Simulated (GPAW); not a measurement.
Runs of GPAW 26.7.0 on Ge3Pd. Symmetry: Pm-3m, No. 221, cubic system. Conventional cell: a = 4.142 Å, b = 4.142 Å, c = 4.142 Å, α = 90.00°, β = 90.00°, γ = 90.00°. Around Pd (site symmetry m-3m) lie 12 Ge at 2.93 Å. Around Ge (site symmetry 4/mmm) lie 4 Pd at 2.93 Å and 8 Ge at 2.93 Å. The cell comes from a database or a generator and needn't be the stable form of this composition.

```tsv
task	level	potentials or basis	cell	optimizer	fmax	max steps	convergence	band path	gap on the mesh (eV)	pressure (GPa)	relaxed volume (Å³/atom)
single point	PBEsol	PAW data sets generated in the run's folder for this functional, pw	atoms moved at random, drawn with an rms of 0.05 Å	-	-	-	-	-	none	-4.6	-
relaxation of cell and atoms	PBEsol	PAW data sets generated in the run's folder for this functional, pw	relaxed	BFGS	0.02 eV/Å	60	density=1e-05 forces=0.0001	-	none	0.0	(a)
band structure	PBEsol	PAW data sets generated in the run's folder for this functional, pw	as given	-	-	-	-	GXMGRX,MR	-	-4.8	-
band structure	LDA	the program's PAW data sets (release 1.2.1) made for this functional, pw	as given	-	-	-	-	GXMGRX,MR	-	-7.1	-
relaxation of cell and atoms	PBEsol+D3	PAW data sets generated in the run's folder for this functional, pw	relaxed	BFGS	0.02 eV/Å	60	density=1e-05 forces=0.0001	-	none	-0.1	16.47
single point	PBEsol	PAW data sets generated in the run's folder for this functional, pw	as given	-	-	-	-	-	none	-4.8	-
relaxation of cell and atoms	PBEsol+D4	PAW data sets generated in the run's folder for this functional, pw	relaxed	BFGS	0.02 eV/Å	60	density=1e-05 forces=0.0001	-	none	-0.1	16.52
relaxation of cell and atoms	PBEsol+D3(BJ)+ATM	PAW data sets generated in the run's folder for this functional, pw	relaxed	BFGS	0.02 eV/Å	60	density=1e-05 forces=0.0001	-	none	-0.2	16.36
relaxation of cell and atoms	PBEsol+D3(BJ)	PAW data sets generated in the run's folder for this functional, pw	relaxed	BFGS	0.02 eV/Å	60	density=1e-05 forces=0.0001	-	none	-0.2	(b)
```

Alike in all rows: no spin polarisation; k mesh 7 × 7 × 7; cutoff (eV) 600; smearing fermi-dirac 0.05 eV.

Task: Estimate the missing entries.

Result: (a) 16.86; (b) 16.27.

Caveats: the real-space grid changes only in steps as the cell moves (some runs); pairwise dispersion overbinds metals, which lowers pressure and volume (some runs).

A k mesh can miss the band edges, and the runs leave out spin-orbit coupling on Ge, Pd.

A gap of «none» marks a metal or a gap under the smearing width.

Run times: 9 timed runs behind this (inputs of 4 atoms) took 25 s to 3.6 min of wall time each (median 3.4 min), on one thread of Intel Xeon Platinum 8488C (Sapphire Rapids) or Intel Xeon at 2.5 GHz (Skylake/Cascade Lake). For example: LDA band structure, 86 s; PBEsol band structure, 95 s; PBEsol single point (2 runs), 25 s to 2.9 min each; PBEsol cell relaxation, 3.4 min; PBEsol+D3(BJ) cell relaxation, 3.4 min; PBEsol+D4 cell relaxation, 3.5 min. This isn't a like-for-like benchmark. The hosts were shared with other jobs.
